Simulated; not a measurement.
# Si: energy landscapes, part 2 of 2

This session takes Si and sets out to compute energies and forces of randomly disturbed cells and measure how stiffly atom 1 (Si) is held.

DFT LDA, scalar-relativistic, plane waves, PAW. The steps go on from the part before.

## (8) All points together

All points in order; energies are free energies above the reference cell:

```
rms move (Å)  ΔE (meV/atom)  largest force (eV/Å)  shortest distance (Å)  pressure (GPa)  gap on the mesh (eV)
       0.000            0.0                  0.00                   2.30             0.0                  0.13
       0.049           25.9                  1.53                   2.25             0.2                  0.00
       0.094           87.6                  2.97                   2.19             2.6                  0.00
       0.261          717.7                 11.21                   1.89             0.1                  0.00
       0.334          685.7                  7.55                   1.98             7.3                  0.00
```

## (9) Setting up moving one atom along a line

Atom 1 (Si) is moved by x along the Cartesian unit vector (0.000, 1.000, 0.000); the cell and all other atoms stay fixed. Forces below are components along that vector, summed over the moved atoms. In a periodic cell its images move with it.

## (10) At x = -0.300 Å

File input.yaml:

```yaml
crystal:
  lattice:
    - [6.8586134754, -1.9084045226, 0.0019555789]
    - [6.8586134754, 1.9084045226, 0.0019555789]
    - [-0.7390757491, 0.0, 6.2471364583]
  atoms:
    - { symbol: Si, position: [0.1338602923, -0.0233390837, 0.8732930182] }
    - { symbol: Si, position: [0.9447393957, 0.9447393957, 0.1267069818] }
    - { symbol: Si, position: [0.5589873877, 0.5589873877, 0.6532364403] }
    - { symbol: Si, position: [0.4410126123, 0.4410126123, 0.3467635597] }
    - { symbol: Si, position: [0.2124950295, 0.2124950295, 0.0571328851] }
    - { symbol: Si, position: [0.7875049705, 0.7875049705, 0.9428671149] }
    - { symbol: Si, position: [0.7270489246, 0.7270489246, 0.5856835384] }
    - { symbol: Si, position: [0.2729510754, 0.2729510754, 0.4143164616] }
basis:
  ecutwfc: 420
kpoints:
  mp_grid: { grid: [10, 10, 6] }
hamiltonian:
  xc: lda
scf:
  occupations: { method: gaussian, width: 0.03 }
output:
  forces: true
  stress: true
  eigenvalues: true
```

Started as:

```
$ dft run input.yaml --threads 2 --pin off --max-ram 5120MiB --backend cpu --events-out ev --progress --plain --runs-dir out
```

The program printed (excerpt; [...] marks lines left out):

```text
Warning: RAYON_NUM_THREADS=2 ignored (pool sized by the plan → 2); use --threads N
[...]
Pseudopotentials: kind: paw
Pseudopotential: Si, paw, valence charge 4, recommended cutoff 420 eV (normal), Si.paw
Functional definition: SPW92
[...]
Crystal: 8 atoms, lattice volume = 163.543 Å³
Basis set: ecut = 420 eV, 3179 PW (Γ)
Bands: 24, of which v1, the nominal top of the filled ones, is band 16 counted from 1 (15 counted from 0)
Symmetry: 1 space group operations
Space group: P1 (ITA 1), of the structure as read, at distance tolerance 5.5e-5 Å
k-points: 304 of 600 (time reversal used)
[...]
SCF iter   1: F=—  HF=-4868.076777 eV  |F-HF|=—  |Δ(HF+E_count)|=         —  Δρ=3.91e-3  dr2=2.18e-2  ethr=1.77e-3  ⟨swp⟩=7.5  Hψ=44808  notcnv=0  defer=58
[...]
SCF iter   6: F=-4868.071522 eV  HF=-4868.071522 eV  |F-HF|=1.07e-8  |Δ(HF+E_count)|=   6.82e-8  Δρ=3.15e-6  dr2=3.40e-8  ethr=3.13e-10  ⟨swp⟩=9.0  Hψ=33452  notcnv=0
[...]
SCF converged after 6 iterations
Free energy (F): -4868.071522 eV
[...]
E sigma→0 (E₀):  -4868.071515 eV
Entropy (-TS):   -0.000014 eV (-0.002 meV/atom)
Fermi energy:    6.091927 eV
[...]
--- Forces (eV/Å), atoms counted from 1 ---
  atom   1  Si    -0.15283594     3.56132916     1.46231562
  atom   2  Si     0.08863386    -0.29876802    -0.12821089
  atom   3  Si     0.20814595    -3.19758068    -1.29438671
  atom   4  Si    -0.00339577     0.12548325     0.02739409
  atom   5  Si    -0.13813591    -0.16770277    -0.09196643
  atom   6  Si     0.00279205     0.04278244     0.00933294
  atom   7  Si     0.00253323     0.04640423     0.01866800
  atom   8  Si    -0.00773547    -0.11195532    -0.00317803
[...]
--- Stress (GPa, compression-positive) ---
       -0.385944      -0.548708      -0.291227
       -0.548708       1.360003       3.041593
       -0.291227       3.041593       1.351219
  P = ⅓ Tr σ = 0.7751 GPa (7.751 kbar)
--- Band table (eV; the first three rows and the last of 304) ---
[... band rows left out ...]
[...]
```

Run time: 79 s. Hardware: 2 threads of Intel Xeon at 2.50GHz (Skylake/Cascade Lake), shared host; peak memory 1.1 GiB.

## (11) Point x = 0.240 Å

input.yaml, as its differences from that of step 10:

```diff
@@ -6,3 +6,3 @@
   atoms:
-    - { symbol: Si, position: [0.1338602923, -0.0233390837, 0.8732930182] }
+    - { symbol: Si, position: [-0.0076191461, 0.1181403547, 0.8732930182] }
     - { symbol: Si, position: [0.9447393957, 0.9447393957, 0.1267069818] }
```

Started as:

```
$ dft run input.yaml --threads 2 --pin off --max-ram 5120MiB --backend cpu --events-out ev --progress --plain --runs-dir out
```

The program printed (excerpt; [...] marks lines left out):

```text
Warning: RAYON_NUM_THREADS=2 ignored (pool sized by the plan → 2); use --threads N
[...]
[... 3 set-up lines as earlier in the session ...]
[...]
Crystal: 8 atoms, lattice volume = 163.543 Å³
Basis set: ecut = 420 eV, 3179 PW (Γ)
Bands: 24, of which v1, the nominal top of the filled ones, is band 16 counted from 1 (15 counted from 0)
[... 2 set-up lines as earlier in the session ...]
k-points: 304 of 600 (time reversal used)
[...]
SCF iter   1: F=—  HF=-4868.267671 eV  |F-HF|=—  |Δ(HF+E_count)|=         —  Δρ=3.90e-3  dr2=2.12e-2  ethr=1.77e-3  ⟨swp⟩=7.5  Hψ=44712  notcnv=0  defer=57
[...]
SCF iter   6: F=-4868.262588 eV  HF=-4868.262588 eV  |F-HF|=5.74e-9  |Δ(HF+E_count)|=   7.32e-8  Δρ=2.78e-6  dr2=2.47e-8  ethr=3.13e-10  ⟨swp⟩=8.6  Hψ=33227  notcnv=0
[...]
SCF converged after 6 iterations
Free energy (F): -4868.262588 eV
[...]
E sigma→0 (E₀):  -4868.262585 eV
Entropy (-TS):   -0.000005 eV (-0.001 meV/atom)
Fermi energy:    6.094490 eV
[...]
--- Forces (eV/Å), atoms counted from 1 ---
  atom   1  Si    -0.09679644    -2.81167467     0.92610047
  atom   2  Si     0.05919071     0.23816850    -0.08368073
  atom   3  Si     0.13140035     2.53011089    -0.81610206
  atom   4  Si    -0.00217820    -0.10540622     0.01758217
  atom   5  Si    -0.09159403     0.13104079    -0.06012324
  atom   6  Si     0.00354797    -0.03318932     0.00598038
  atom   7  Si     0.00126295    -0.04027261     0.01220385
  atom   8  Si    -0.00483424     0.09122572    -0.00198467
[...]
--- Stress (GPa, compression-positive) ---
       -0.244304       0.426383      -0.186745
        0.426383       0.876984      -2.374180
       -0.186745      -2.374180       0.848116
  P = ⅓ Tr σ = 0.4936 GPa (4.936 kbar)
--- Band table (eV; the first three rows and the last of 304) ---
[... band rows left out ...]
[...]
```

Wall time 76 s (2 threads of Intel Xeon at 2.50GHz (Skylake/Cascade Lake), shared host); peak memory 1.1 GiB.

## (12) At x = -0.180 Å

input.yaml, as its differences from that of step 11:

```diff
@@ -6,3 +6,3 @@
   atoms:
-    - { symbol: Si, position: [-0.0076191461, 0.1181403547, 0.8732930182] }
+    - { symbol: Si, position: [0.1024204171, 0.0081007915, 0.8732930182] }
     - { symbol: Si, position: [0.9447393957, 0.9447393957, 0.1267069818] }
```

Started as:

```
$ dft run input.yaml --threads 2 --pin off --max-ram 5120MiB --backend cpu --events-out ev --progress --plain --runs-dir out
```

The program printed (excerpt; [...] marks lines left out):

```text
[...]
SCF converged after 6 iterations
Free energy (F): -4868.409400 eV
[...]
E sigma→0 (E₀):  -4868.409399 eV
Entropy (-TS):   -0.000002 eV (-0.000 meV/atom)
Fermi energy:    6.097281 eV
[...]
--- Forces (eV/Å), atoms counted from 1 ---
  atom   1  Si    -0.05478107     2.08569590     0.51677123
  atom   2  Si     0.03520186    -0.17789722    -0.04794462
  atom   3  Si     0.07306928    -1.88015661    -0.45337393
  atom   4  Si    -0.00117743     0.08184750     0.00967405
  atom   5  Si    -0.05367904    -0.09637962    -0.03468311
  atom   6  Si     0.00348434     0.02426923     0.00364837
  atom   7  Si     0.00059839     0.03201916     0.00697454
  atom   8  Si    -0.00271888    -0.06939854    -0.00108292
[...]
--- Stress (GPa, compression-positive) ---
       -0.131609      -0.312393      -0.107057
       -0.312393       0.496885       1.745130
       -0.107057       1.745130       0.471148
  P = ⅓ Tr σ = 0.2788 GPa (2.788 kbar)
--- Band table (eV; the first three rows and the last of 304) ---
  k-point 0: bands = ["-6.3107", "-4.0201", "-3.8350", "-3.2264", "-1.3447", "-0.8047", "0.6293", "1.3996", "2.4342", "3.1904", "3.7421", "4.8545", "5.0666", "5.2390", "5.7816", "6.0428", "6.4395", "7.3152", "7.6315", "7.9199", "8.2689", "8.4618", "9.0641"]
[...]
```

It took 74 s on 2 threads of Intel Xeon at 2.50GHz (Skylake/Cascade Lake), shared host; peak memory 1.1 GiB.

## (13) Point x = 0.120 Å

input.yaml, as its differences from that of step 12:

```diff
@@ -6,3 +6,3 @@
   atoms:
-    - { symbol: Si, position: [0.1024204171, 0.0081007915, 0.8732930182] }
+    - { symbol: Si, position: [0.0238207291, 0.0867004795, 0.8732930182] }
     - { symbol: Si, position: [0.9447393957, 0.9447393957, 0.1267069818] }
```

Started as:

```
$ dft run input.yaml --threads 2 --pin off --max-ram 5120MiB --backend cpu --events-out ev --progress --plain --runs-dir out
```

The program printed (excerpt; [...] marks lines left out):

```text
Warning: RAYON_NUM_THREADS=2 ignored (pool sized by the plan → 2); use --threads N
[...]
[... 3 set-up lines as earlier in the session ...]
[...]
Crystal: 8 atoms, lattice volume = 163.543 Å³
Basis set: ecut = 420 eV, 3179 PW (Γ)
Bands: 24, of which v1, the nominal top of the filled ones, is band 16 counted from 1 (15 counted from 0)
[... 2 set-up lines as earlier in the session ...]
k-points: 304 of 600 (time reversal used)
[...]
SCF iter   1: F=—  HF=-4868.518276 eV  |F-HF|=—  |Δ(HF+E_count)|=         —  Δρ=3.91e-3  dr2=2.09e-2  ethr=1.77e-3  ⟨swp⟩=7.5  Hψ=44774  notcnv=0  defer=53
[...]
SCF iter   6: F=-4868.513260 eV  HF=-4868.513260 eV  |F-HF|=5.15e-10  |Δ(HF+E_count)|=   7.75e-8  Δρ=2.34e-6  dr2=1.56e-8  ethr=3.13e-10  ⟨swp⟩=8.6  Hψ=33079  notcnv=0
[...]
SCF converged after 6 iterations
Free energy (F): -4868.513260 eV
[...]
E sigma→0 (E₀):  -4868.513259 eV
Entropy (-TS):   -0.000001 eV (-0.000 meV/atom)
Fermi energy:    6.099493 eV
[...]
--- Forces (eV/Å), atoms counted from 1 ---
  atom   1  Si    -0.02565424    -1.37905956     0.22852737
  atom   2  Si     0.01746505     0.11817239    -0.02176682
  atom   3  Si     0.03213739     1.24478203    -0.19931970
  atom   4  Si    -0.00043711    -0.05585591     0.00386860
  atom   5  Si    -0.02564105     0.06330676    -0.01608196
  atom   6  Si     0.00310793    -0.01587676     0.00209980
  atom   7  Si     0.00029363    -0.02220372     0.00314075
  atom   8  Si    -0.00127472     0.04673374    -0.00047673
[...]
--- Stress (GPa, compression-positive) ---
       -0.049430       0.204713      -0.051050
        0.204713       0.222809      -1.146185
       -0.051050      -1.146185       0.209920
  P = ⅓ Tr σ = 0.1278 GPa (1.278 kbar)
--- Band table (eV; the first three rows and the last of 304) ---
[... band rows left out ...]
[...]
```

It took 71 s on 2 threads of Intel Xeon at 2.50GHz (Skylake/Cascade Lake), shared host; peak memory 1.1 GiB.

## (14) Results of the scan

The scan, with free energies counted from the undisturbed cell:

```
 x (Å)  ΔE (meV/cell)  force on the moved atoms (eV/Å)  pressure (GPa)  gap on the mesh (eV)
-0.300          524.2                            3.561             0.8                  0.07
-0.180          186.3                            2.086             0.3                  0.11
 0.000            0.0                            0.000             0.0                  0.13
 0.120           82.5                           -1.379             0.1                  0.12
 0.240          333.1                           -2.812             0.5                  0.09
```

## (15) What came out

What follows sums up all 2 parts.

| quantity | value |
| --- | --- |
| costliest cell (rattled cells) | 717.7 meV/atom at an rms move of 0.261 Å |
| force constant along x, from the points at -0.180, 0 and 0.120 Å (moving one atom along a line) | 11.53 eV/Å² |

Rattled cells: the cost runs from 25.9 to 717.7 meV/atom. Energy over the square of the rms move lies between 6.2 and 10.7 eV/Å² per atom; a harmonic solid under isotropic random moves would keep it roughly constant, while strain and close contacts change it. The gap on the mesh, 0.13 eV at the start, reads zero at rms move = 0.049. Moving one atom along a line: near the site the force constant is 11.53 eV/Å²; for the mass of Si against a rigid frame that is a vibration of about 334 cm⁻¹. The step of 0.18 Å is wide, so anharmonic terms mix in. No sampled point lies below the undisturbed cell. The gap on the mesh stays between 0.07 and 0.13 eV.
